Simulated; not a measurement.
**CH4Cl3GaO: one molecule under many settings**

How do the results and run time of CH4Cl3GaO respond when the settings are drawn wide?

Method: the settings change from run to run; program: unnamed code, Gaussian basis.

### Step 1. The geometry

The geometry comes from an earlier relaxation with PBE0-D4 in a triple-zeta def2 set; it is a stationary point, not always the lowest conformer.

SMILES `C[OH+][Ga-]([Cl])([Cl])[Cl]`, 10 atoms, charge 0, spin multiplicity 1.

Atoms are counted from 1 here; the program's logs count them from 0.

Bond lengths: C1–O2 1.438 Å, C1–H7 1.090 Å, C1–H8 1.090 Å, C1–H9 1.088 Å, O2–Ga3 2.042 Å, O2–H10 0.964 Å, Ga3–Cl4 2.151 Å, Ga3–Cl5 2.147 Å, Ga3–Cl6 2.139 Å. Angles: O2–C1–H7 109.0°, O2–C1–H8 110.6°, O2–C1–H9 106.2°, H7–C1–H8 111.3°, H7–C1–H9 109.7°, H8–C1–H9 109.9°, C1–O2–Ga3 120.8°, C1–O2–H10 111.4°, Ga3–O2–H10 110.4°, O2–Ga3–Cl4 100.6°, O2–Ga3–Cl5 95.8°, O2–Ga3–Cl6 100.7°, Cl4–Ga3–Cl5 116.4°, Cl4–Ga3–Cl6 116.3°, Cl5–Ga3–Cl6 120.0°.

### Step 2. HSE06/def2-mTZVPP

Options: unrestricted orbitals, atoms shaken by 0.15 Å, D3(BJ) with three-body dispersion.

File in.yaml:

```yaml
crystal:
  periodic: [false, false, false]
  atoms:
    - {symbol: C, position_ang: [0.393343, -1.205565, 0.766804]}
    - {symbol: O, position_ang: [0.710414, -0.127103, 0.192682]}
    - {symbol: Ga, position_ang: [-0.617207, 1.441013, -0.570971]}
    - {symbol: Cl, position_ang: [-1.827648, -0.088362, -1.455373]}
    - {symbol: Cl, position_ang: [0.678165, 2.260925, -1.946099]}
    - {symbol: Cl, position_ang: [-1.172234, 2.302381, 1.066443]}
    - {symbol: H, position_ang: [1.328384, -1.556772, 1.099030]}
    - {symbol: H, position_ang: [-0.212907, -2.118531, 0.174830]}
    - {symbol: H, position_ang: [-0.149389, -0.551088, 1.815482]}
    - {symbol: H, position_ang: [1.416092, -0.386740, -0.613398]}
basis:
  gaussian: {orbitals: def2-mTZVPP}
magnetization: {spin_polarized: true, initial_magnetization: 0}
hamiltonian: {xc: {name: HSE06}, dispersion: d3bjatm}
output: {forces: true}
```

Started as:

```console
$ dft run in.yaml --threads 4 --pin off --events-out ev --progress --plain --max-ram 11315MiB
```

Log (excerpt; [...] marks lines left out):

```text
Functional definition: HSE06
  name "HSE06"
  cite "Heyd, Scuseria & Ernzerhof, J. Chem. Phys. 118, 8207 (2003) doi:10.1063/1.1564060"
  cite "Krukau, Vydrov, Izmaylov & Scuseria, J. Chem. Phys. 125, 224106 (2006) doi:10.1063/1.2404663"
  cite "Heyd & Scuseria, J. Chem. Phys. 120, 7274 (2004) doi:10.1063/1.1668634"
  cite "Ernzerhof & Perdew, J. Chem. Phys. 109, 3313 (1998) doi:10.1063/1.476928"
  cite "Perdew, Burke & Ernzerhof, Phys. Rev. Lett. 77, 3865 (1996) doi:10.1103/PhysRevLett.77.3865"
  parent pbe
[...]
  # The whole range is PBE's own exchange, as in plane waves. The composition of these papers is wPBEh.
[...]
1636 factors; integrals over basis functions are off by at most 1.2e-3 eV
107 factors; integrals over basis functions are off by at most 2.4e-7 eV
[...]
mean field -93075.69672790 eV, -3420.4687657773 hartree, gradient 3.6e-5 eV, S^2 0.000000; 0 other end points of the search recorded, 0 dependent functions left out
[...]
reference -93075.69676882 eV, -3420.4687672809 hartree; 50, 50 occupied and 130, 130 virtual orbitals, 1636 factors
Total energy: -93075.94114925 eV, -3420.4777480961 hartree
Atom 0 at     0.393343    -1.205565     0.766804 Å, force    -4.513464    -4.534000     6.097012 eV/Å
Atom 1 at     0.710414    -0.127103     0.192682 Å, force     4.700579     5.692094    -9.074130 eV/Å
Atom 2 at    -0.617207     1.441013    -0.570971 Å, force     0.696218    -3.334380    -3.158970 eV/Å
Atom 3 at    -1.827648    -0.088362    -1.455373 Å, force    -0.592395    -0.253475    -0.295192 eV/Å
Atom 4 at     0.678165     2.260925    -1.946099 Å, force     1.249688     0.809639    -1.109773 eV/Å
Atom 5 at    -1.172234     2.302381     1.066443 Å, force    -1.502276     2.408908     4.499696 eV/Å
Atom 6 at     1.328384    -1.556772     1.099030 Å, force     0.861570    -1.800837     1.263237 eV/Å
Atom 7 at    -0.212907    -2.118531     0.174830 Å, force     1.032483     2.784383     1.563016 eV/Å
Atom 8 at    -0.149389    -0.551088     1.815482 Å, force     0.716533    -3.420654    -2.468727 eV/Å
Atom 9 at     1.416092    -0.386740    -0.613398 Å, force    -2.648936     1.648321     2.683830 eV/Å
Dipole moment:     0.586929    -0.483136     0.301817 e Å
```

Wall time 8.5 s (4 threads of Arm Neoverse V1, shared host); peak memory 0.93 GiB.

Largest force 11.698 eV/Å, dipole 3.93 D, ⟨S²⟩ 0.000.

### Step 3. PBE/pcseg-2

This run has unrestricted orbitals, a point charge of 1.00 e beside it, D4 dispersion.

File in.yaml:

```yaml
crystal:
  periodic: [false, false, false]
  atoms:
    - {symbol: C, position_ang: [0.375314, -1.177686, 0.790683]}
    - {symbol: O, position_ang: [0.762459, -0.023629, 0.024995]}
    - {symbol: Ga, position_ang: [-0.640438, 1.284561, -0.674759]}
    - {symbol: Cl, position_ang: [-2.068427, -0.083427, -1.522194]}
    - {symbol: Cl, position_ang: [0.662863, 2.284021, -2.057721]}
    - {symbol: Cl, position_ang: [-1.219195, 2.253243, 1.142591]}
    - {symbol: H, position_ang: [1.268237, -1.642568, 1.207327]}
    - {symbol: H, position_ang: [-0.184086, -1.878967, 0.171092]}
    - {symbol: H, position_ang: [-0.256840, -0.809244, 1.595648]}
    - {symbol: H, position_ang: [1.383315, -0.257404, -0.674861]}
basis:
  gaussian: {orbitals: pcseg-2, point_charges: [{charge: 1.00, position_ang: [4.658, -0.756, 0.760]}]}
magnetization: {spin_polarized: true, initial_magnetization: 0}
hamiltonian: {xc: {name: PBE}, dispersion: d4}
output: {forces: true}
```

Same command.

Log (excerpt; [...] marks lines left out):

```text
Functional definition: PBE
  name "PBE"
  cite "Perdew, Burke & Ernzerhof, Phys. Rev. Lett. 77, 3865 (1996) doi:10.1103/PhysRevLett.77.3865"
  parent pbe
[...]
1710 factors; their error is unknown
[...]
mean field -93077.43870200 eV, -3420.5327821446 hartree, gradient 3.7e-5 eV, S^2 0.000000; 0 other end points of the search recorded, 0 dependent functions left out
[...]
reference -93077.43875409 eV, -3420.5327840588 hartree; 50, 50 occupied and 211, 211 virtual orbitals, 1710 factors
Total energy: -93077.76858604 eV, -3420.5449051594 hartree
Atom 0 at     0.375314    -1.177686     0.790683 Å, force    -0.260204    -0.230872     0.058019 eV/Å
Atom 1 at     0.762459    -0.023629     0.024995 Å, force     0.591529     0.230129     0.347279 eV/Å
Atom 2 at    -0.640438     1.284561    -0.674759 Å, force    -0.723830     0.403138    -0.214289 eV/Å
Atom 3 at    -2.068427    -0.083427    -1.522194 Å, force     0.005383    -0.127426    -0.022585 eV/Å
Atom 4 at     0.662863     2.284021    -2.057721 Å, force     0.303543     0.034639    -0.109031 eV/Å
Atom 5 at    -1.219195     2.253243     1.142591 Å, force     0.062411     0.022217     0.167804 eV/Å
Atom 6 at     1.268237    -1.642568     1.207327 Å, force     0.179184    -0.209059     0.173442 eV/Å
Atom 7 at    -0.184086    -1.878967     0.171092 Å, force    -0.104807    -0.173369    -0.085309 eV/Å
Atom 8 at    -0.256840    -0.809244     1.595648 Å, force    -0.121476     0.048450     0.177951 eV/Å
Atom 9 at     1.383315    -0.257404    -0.674861 Å, force    -0.066452    -0.078746    -0.550235 eV/Å
Dipole moment:     0.298209    -0.770491     0.252804 e Å
```

Wall time 6.5 s (4 threads of Arm Neoverse V1, shared host).

Largest force 0.856 eV/Å, dipole 4.15 D, ⟨S²⟩ 0.000.

### Step 4. wB97M-V/pcseg-2

This run has high accuracy.

Changes to in.yaml since step 3:

```diff
@@ -14,5 +14,5 @@
 basis:
-  gaussian: {orbitals: pcseg-2, point_charges: [{charge: 1.00, position_ang: [4.658, -0.756, 0.760]}]}
-magnetization: {spin_polarized: true, initial_magnetization: 0}
-hamiltonian: {xc: {name: PBE}, dispersion: d4}
+  gaussian: {orbitals: pcseg-2}
+hamiltonian: {xc: {name: wB97M-V}}
+accuracy: high
 output: {forces: true}
```

Launched as before.

Log (excerpt; [...] marks lines left out):

```text
Functional definition: wB97M-V
  name "wB97M-V"
  cite "Mardirossian & Head-Gordon, J. Chem. Phys. 144, 214110 (2016) doi:10.1063/1.4952647"
  cite "Becke, J. Chem. Phys. 107, 8554 (1997) doi:10.1063/1.475007"
  cite "Vydrov & Van Voorhis, J. Chem. Phys. 133, 244103 (2010) doi:10.1063/1.3521275"
  # Of w^i u^j: cxij and so on, Table III.
[...]
  gx(w, u) = 1 - cx + cx01*u + cx10*w
  gss(w, u) = css00 + css04*u^4 + css10*w + css20*w^2 + css43*w^4*u^3
  gos(w, u) = cos00 + cos10*w + (cos20 + cos21*u)*w^2 + (cos60 + cos61*u)*w^6
[...]
      + integral(e_c_pw_mod_opposite_spin*gos(b97_w_opposite, b97_u_opposite)) + vv10(b, c)
4528 factors; integrals over basis functions are off by at most 1.3e-8 eV
594 factors; integrals over basis functions are off by at most 2.5e-9 eV
[...]
Atom 0 at     0.375314    -1.177686     0.790683 Å, force    -0.101214    -0.271492     0.214838 eV/Å
Atom 1 at     0.762459    -0.023629     0.024995 Å, force     0.101875     0.147207    -0.227207 eV/Å
Atom 2 at    -0.640438     1.284561    -0.674759 Å, force    -0.012514     0.026668     0.008865 eV/Å
Atom 3 at    -2.068427    -0.083427    -1.522194 Å, force     0.014399     0.002161     0.011872 eV/Å
Atom 4 at     0.662863     2.284021    -2.057721 Å, force    -0.011403    -0.004418     0.007705 eV/Å
Atom 5 at    -1.219195     2.253243     1.142591 Å, force     0.008200    -0.014532    -0.014954 eV/Å
Atom 6 at     1.268237    -1.642568     1.207327 Å, force    -0.112606     0.048875    -0.047352 eV/Å
Atom 7 at    -0.184086    -1.878967     0.171092 Å, force     0.070792     0.081322     0.067899 eV/Å
Atom 8 at    -0.256840    -0.809244     1.595648 Å, force     0.062616    -0.042468    -0.081436 eV/Å
Atom 9 at     1.383315    -0.257404    -0.674861 Å, force    -0.020144     0.026677     0.059770 eV/Å
Dipole moment:     0.645429    -0.908991     0.330276 e Å
```

Wall time 2 min (4 threads of Arm Neoverse V1, shared host); peak memory 2.9 GiB.

Largest force 0.361 eV/Å, dipole 5.58 D.

### Step 5. PBE0-DH/def2-mTZVP

Changes to in.yaml since step 4:

```diff
@@ -14,5 +14,4 @@
 basis:
-  gaussian: {orbitals: pcseg-2}
-hamiltonian: {xc: {name: wB97M-V}}
-accuracy: high
+  gaussian: {orbitals: def2-mTZVP}
+hamiltonian: {xc: {name: PBE0-DH}}
 output: {forces: true}
```

The command is unchanged.

Log (excerpt; [...] marks lines left out):

```text
Functional definition: PBE0-DH
  name "PBE0-DH"
  cite "Brémond & Adamo, J. Chem. Phys. 135, 024106 (2011) doi:10.1063/1.3604569"
  cite "Perdew, Burke & Ernzerhof, Phys. Rev. Lett. 77, 3865 (1996) doi:10.1103/PhysRevLett.77.3865"
[...]
1418 factors; integrals over basis functions are off by at most 9.5e-4 eV
[...]
mean field -93070.37398227 eV, -3420.2731584831 hartree, gradient 3.1e-6 eV, S^2 0.000000; 0 other end points of the search recorded, 0 dependent functions left out
26 core orbitals not correlated: weight in the atoms' cores, before any rotation towards them, 1.000 or more for the frozen orbitals, at most 0.000 for the correlated occupied ones
reference -93070.37400413 eV, -3420.2731592865 hartree; 24, 24 occupied and 107, 107 virtual orbitals, 1418 factors
second order -31.84988577 eV of doubles, -0.00000000 eV of singles
[...]
Total energy: -93074.35523985 eV, -3420.4194670007 hartree
Atom 0 at     0.375314    -1.177686     0.790683 Å, force    -0.030756    -0.069896     0.046046 eV/Å
Atom 1 at     0.762459    -0.023629     0.024995 Å, force    -0.081689     0.073904    -0.056071 eV/Å
Atom 2 at    -0.640438     1.284561    -0.674759 Å, force     0.071385    -0.089487     0.037523 eV/Å
Atom 3 at    -2.068427    -0.083427    -1.522194 Å, force     0.014228     0.019370     0.012395 eV/Å
Atom 4 at     0.662863     2.284021    -2.057721 Å, force    -0.006173    -0.013487     0.015242 eV/Å
Atom 5 at    -1.219195     2.253243     1.142591 Å, force     0.004383    -0.009458    -0.014906 eV/Å
Atom 6 at     1.268237    -1.642568     1.207327 Å, force    -0.129598     0.060726    -0.060755 eV/Å
Atom 7 at    -0.184086    -1.878967     0.171092 Å, force     0.094502     0.106808     0.087060 eV/Å
Atom 8 at    -0.256840    -0.809244     1.595648 Å, force     0.093748    -0.056621    -0.111613 eV/Å
Atom 9 at     1.383315    -0.257404    -0.674861 Å, force    -0.030029    -0.021860     0.045078 eV/Å
Dipole moment:     0.657968    -0.923336     0.335826 e Å
```

Wall time 10 s (4 threads of Arm Neoverse V1, shared host).

Largest force 0.167 eV/Å, dipole 5.68 D.

[end of part 1 of 2]
